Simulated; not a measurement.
A first try at a convergence test of the k-point mesh of NaLa, space group P-6m2, using the program through its Python package.

Interactive session:
```pycon
>>> import dft as az
>>> from tabulate import tabulate
>>> lattice = az.Lattice.of(
...     (2.16375, 0.0, 0.0),
...     (-1.081875, 1.873863, 0.0),
...     (0.0, 0.0, 3.890269),
... )
>>> sites = [
...     ('Na', (0.0, 0.0, 0.0)),
...     ('La', (1 / 3, 2 / 3, 0.5)),
... ]
>>> structure = az.Crystal(lattice=lattice)
>>> for symbol, position in sites:
...     structure = structure.atom(symbol, position)
...
>>> setup = structure.calculation()
>>> setup = setup.functional('r2SCAN')
>>> setup = setup.pseudopotentials('paw')
>>> setup = setup.basis(19 * az.Ha)
>>> setup = setup.occupations(az.OccupationsMethod.FERMI_DIRAC, width=0.1)
>>> setup = setup.scf(tolerance=1e-10, max_iterations=90)
>>> setup = setup.stress()
>>> rows = []
>>> for value in [0.8, 0.6, 0.5, 0.4, 0.33]:
...     summary = setup.kpoints(spacing=value).run(threads=1).report
...     rows.append((value, summary['free_energy_ev'] / len(summary['lattice']['sites']), summary['n_iterations'], sum(summary['stress_gpa'][i][i] for i in range(3)) / 3, summary['n_kpoints']))
...
>>> print(tabulate(rows, headers=['spacing (1/A)', 'F/atom (eV)', 'iterations', 'P (GPa)', 'k-points'], floatfmt='.4f', tablefmt='simple'))
  spacing (1/A)    F/atom (eV)    iterations    P (GPa)    k-points
---------------  -------------  ------------  ---------  ----------
         0.8000     -3863.2077            13   639.1535          10
         0.6000     -3863.1794            12   624.5525          14
         0.5000     -3863.1206            12   625.3555          24
         0.4000     -3863.0962            13   628.2339          36
         0.3300     -3863.0996            12   626.6197          48
>>> # the last row is the reference
>>> for row in rows[:-1]:
...     shift = 1000 * (row[1] - rows[-1][1])
...     print(f'{row[0]}: {shift:+.2f} meV/atom' + ('  (within 2 meV)' if abs(shift) < 2 else ''))
...
0.8: -108.08 meV/atom
0.6: -79.79 meV/atom
0.5: -20.97 meV/atom
0.4: +3.43 meV/atom
```

The session ran to its end, but the result can't be trusted. Why?

The fault: the cell is far too small. Mended:

```diff
--- before
+++ after
@@
 lattice = az.Lattice.of(
-    (2.16375, 0.0, 0.0),
-    (-1.081875, 1.873863, 0.0),
-    (0.0, 0.0, 3.890269),
+    (3.606251, 0.0, 0.0),
+    (-1.803125, 3.123105, 0.0),
+    (0.0, 0.0, 6.483782),
 )
```

Interactive session:
```pycon
[earlier lines as before]
>>> lattice = az.Lattice.of(
...     (3.606251, 0.0, 0.0),
...     (-1.803125, 3.123105, 0.0),
...     (0.0, 0.0, 6.483782),
... )
>>> sites = [
...     ('Na', (0.0, 0.0, 0.0)),
...     ('La', (1 / 3, 2 / 3, 0.5)),
... ]
>>> structure = az.Crystal(lattice=lattice)
>>> for symbol, position in sites:
...     structure = structure.atom(symbol, position)
...
>>> setup = structure.calculation()
>>> setup = setup.functional('r2SCAN')
>>> setup = setup.pseudopotentials('paw')
>>> setup = setup.basis(19 * az.Ha)
>>> setup = setup.occupations(az.OccupationsMethod.FERMI_DIRAC, width=0.1)
>>> setup = setup.scf(tolerance=1e-10, max_iterations=90)
>>> setup = setup.stress()
>>> rows = []
>>> for value in [0.8, 0.6, 0.5, 0.4, 0.33]:
...     summary = setup.kpoints(spacing=value).run(threads=1).report
...     rows.append((value, summary['free_energy_ev'] / len(summary['lattice']['sites']), summary['n_iterations'], sum(summary['stress_gpa'][i][i] for i in range(3)) / 3, summary['n_kpoints']))
...
>>> print(tabulate(rows, headers=['spacing (1/A)', 'F/atom (eV)', 'iterations', 'P (GPa)', 'k-points'], floatfmt='.4f', tablefmt='simple'))
  spacing (1/A)    F/atom (eV)    iterations    P (GPa)    k-points
---------------  -------------  ------------  ---------  ----------
         0.8000     -3876.6206            10    -2.4302           6
         0.6000     -3876.4338            11    -0.4560           8
         0.5000     -3876.4467            10    -0.1811          10
         0.4000     -3876.4817            11     0.3469          14
         0.3300     -3876.4967            11    -0.2305          16
>>> # the last row is the reference
>>> for row in rows[:-1]:
...     shift = 1000 * (row[1] - rows[-1][1])
...     print(f'{row[0]}: {shift:+.2f} meV/atom' + ('  (within 2 meV)' if abs(shift) < 2 else ''))
...
0.8: -123.91 meV/atom
0.6: +62.91 meV/atom
0.5: +50.05 meV/atom
0.4: +15.02 meV/atom
```

Pressure is positive in compression. This cell is a computed structure, which may not be the phase found in nature. Shifts are counted from the finest mesh, which is itself no proven limit. Hardware and time: 28 s on 1 thread of Arm Neoverse V1, with other jobs on the host, peak memory 0.53 GiB.
